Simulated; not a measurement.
# C3H3BrO: a few steps of dynamics

Aim: follow C3H3BrO for 20 steps at constant energy (700 K) and see how far bonds stretch and how energy moves between motion and potential.

The runs use an electronic-structure code, Gaussian basis; PBE/6-31G* with D3(BJ) with three-body dispersion.

### 1 The relaxed structure

The structure was relaxed beforehand with PBE0-D4 in a triple-zeta def2 set.

SMILES `Br/C=C1\CO1`, 8 atoms, charge 0, spin multiplicity 1.

Atoms are counted from 1 here; the program's logs count them from 0.

Bond lengths: Br1–C2 1.877 Å, C2–C3 1.312 Å, C2–H6 1.080 Å, C3–C4 1.424 Å, C3–O5 1.345 Å, C4–O5 1.467 Å, C4–H7 1.086 Å, C4–H8 1.086 Å. Angles: Br1–C2–C3 121.0°, Br1–C2–H6 115.8°, C3–C2–H6 123.2°, C2–C3–C4 157.1°, C2–C3–O5 139.1°, C4–C3–O5 63.9°, C3–C4–O5 55.4°, C3–C4–H7 120.0°, C3–C4–H8 120.0°, O5–C4–H7 114.3°, O5–C4–H8 114.3°, H7–C4–H8 116.9°, C3–O5–C4 60.7°.

### 2 Dynamics

Contents of in.yaml:

```yaml
crystal:
  periodic: [false, false, false]
  atoms:
    - {symbol: Br, position_ang: [-1.066637, 0.163621, 2.434397]}
    - {symbol: C, position_ang: [-0.043719, 0.892636, 1.039020]}
    - {symbol: C, position_ang: [0.156581, 0.224440, -0.072323]}
    - {symbol: C, position_ang: [0.054986, -0.864800, -0.984676]}
    - {symbol: O, position_ang: [0.791167, 0.375993, -1.248717]}
    - {symbol: H, position_ang: [0.357321, 1.879219, 1.216178]}
    - {symbol: H, position_ang: [0.684664, -1.739747, -0.856440]}
    - {symbol: H, position_ang: [-0.842164, -0.988562, -1.583238]}
basis:
  gaussian: {orbitals: "6-31G*"}
hamiltonian: {xc: {name: PBE}, dispersion: d3bjatm}
md: {timestep: 1 fs, n_steps: 20, ensemble: nve, temperature: 700, initial_velocities: maxwell_boltzmann, seed: 74}
```

On the command line:

```console
dft run in.yaml --threads 4 --pin off --events-out ev --progress --plain --max-ram 10444MiB
```

What it wrote (excerpt; [...] marks lines left out):

```text
Functional definition: PBE
  name "PBE"
  cite "Perdew, Burke & Ernzerhof, Phys. Rev. Lett. 77, 3865 (1996) doi:10.1103/PhysRevLett.77.3865"
  parent pbe
[...]
1110 factors; their error is unknown
[...]
mean field -75226.10475987 eV, -2764.5083598401 hartree, gradient 2.8e-5 eV, S^2 0.000000; 0 other end points of the search recorded, 0 dependent functions left out
[...]
reference -75226.10478347 eV, -2764.5083607073 hartree; 32, 32 occupied and 69, 69 virtual orbitals, 1110 factors
md step     0: t =     0.00 fs  T =   700.0 K  F+E_penalty+E_count = -75226.26950990 eV  E_kin = 0.542892 eV  conserved = -75225.72661790 eV  (27 SCF iters)
[...]
md step     5: t =     5.00 fs  T =   476.0 K  F+E_penalty+E_count = -75226.09250158 eV  E_kin = 0.369129 eV  conserved = -75225.72337277 eV  (31 SCF iters, 3 dispersion substeps)
[...]
md step    10: t =    10.00 fs  T =   381.7 K  F+E_penalty+E_count = -75226.02093205 eV  E_kin = 0.296045 eV  conserved = -75225.72488742 eV  (32 SCF iters, 3 dispersion substeps)
[...]
md step    15: t =    15.00 fs  T =   414.0 K  F+E_penalty+E_count = -75226.04601422 eV  E_kin = 0.321053 eV  conserved = -75225.72496124 eV  (32 SCF iters, 3 dispersion substeps)
[...]
md step    19: t =    19.00 fs  T =   327.1 K  F+E_penalty+E_count = -75225.97576888 eV  E_kin = 0.253663 eV  conserved = -75225.72210549 eV  (32 SCF iters, 3 dispersion substeps)
[...]
md step    20: t =    20.00 fs  T =   331.1 K  F+E_penalty+E_count = -75225.98128737 eV  E_kin = 0.256784 eV  conserved = -75225.72450366 eV  (50 SCF iters, 3 dispersion substeps)
Total energy: -75225.98131143 eV, -2764.5038231935 hartree
Atom 0 at    -1.066741     0.174818     2.459852 Å, force    -0.195306    -0.047560     0.215172 eV/Å
Atom 1 at    -0.019174     0.819721     1.038833 Å, force    -0.378576    -0.168014    -1.023741 eV/Å
Atom 2 at    -0.023745     0.261734    -0.190120 Å, force     0.307631    -1.190361     1.504030 eV/Å
Atom 3 at     0.135233    -0.915328    -1.082076 Å, force    -2.064225     1.800586     0.373970 eV/Å
Atom 4 at     0.828993     0.401250    -1.206963 Å, force     0.953906    -0.230879    -1.535108 eV/Å
Atom 5 at     0.523141     1.746852     1.188207 Å, force     0.005909     0.270931     0.268003 eV/Å
Atom 6 at     0.652758    -1.773206    -0.694626 Å, force     0.819023    -0.453154     0.028457 eV/Å
Atom 7 at    -0.668165    -1.084664    -1.831205 Å, force     0.551638     0.018451     0.169218 eV/Å
Dipole moment:     0.013808    -0.230606    -0.225695 e Å
```

Run time: 18 s. Hardware: 4 threads of Arm Neoverse V2, shared host.

### 3 The trajectory

Step by step, with energies from the first frame:

```tsv
time (fs)	T (K)	potential (meV)	conserved (meV)	C4–H8 (Å)
0.0	700	0.0	0.00	1.086
1.0	672	24.3	2.48	1.061
2.0	616	70.4	5.04	1.053
3.0	573	102.7	4.03	1.066
4.0	533	132.0	2.70	1.092
5.0	476	177.0	3.24	1.122
6.0	408	231.2	4.51	1.145
7.0	353	275.0	5.66	1.155
8.0	333	290.3	6.01	1.148
9.0	354	273.0	4.32	1.126
10.0	382	248.6	1.73	1.095
11.0	378	252.2	2.18	1.065
12.0	353	274.8	5.39	1.047
13.0	356	272.0	5.49	1.050
14.0	392	241.6	2.67	1.072
15.0	414	223.5	1.66	1.105
16.0	399	236.0	2.71	1.135
17.0	363	265.4	4.14	1.154
18.0	333	289.4	5.10	1.156
19.0	327	293.7	4.51	1.141
20.0	331	288.2	2.11	1.111
```

Positions (Å) and forces (eV/Å) at 20.0 fs:

```xyz
8

Br   -1.067    0.175    2.460   -0.195   -0.048    0.215
C    -0.019    0.820    1.039   -0.379   -0.168   -1.024
C    -0.024    0.262   -0.190    0.308   -1.190    1.504
C     0.135   -0.915   -1.082   -2.064    1.801    0.374
O     0.829    0.401   -1.207    0.954   -0.231   -1.535
H     0.523    1.747    1.188    0.006    0.271    0.268
H     0.653   -1.773   -0.695    0.819   -0.453    0.028
H    -0.668   -1.085   -1.831    0.552    0.018    0.169
```

### 4 What came out

| quantity | value |
| --- | --- |
| length | 20 steps of 1.0 fs |
| temperature, first and last frame | 700, 331 K |
| temperature, second half | mean 366 K, from 327 to 414 K |
| swing of the potential | 294 meV |
| largest change of the conserved energy | 6.01 meV |
| range of C4–H8 | 1.047 to 1.156 Å |

**Reading.** From 700 K at the start the temperature swings between 327 and 700 K: with 8 atoms it has no steady value yet; energy flows between kinetic and potential parts, and any thermostat adds or takes heat. The conserved energy moves by 6.01 meV, 2.0 % of the potential's swing, so the step is short enough for this stretch. C4–H8 swings most, by 0.11 Å; no bond breaks. A run of 20 fs gives no averages.
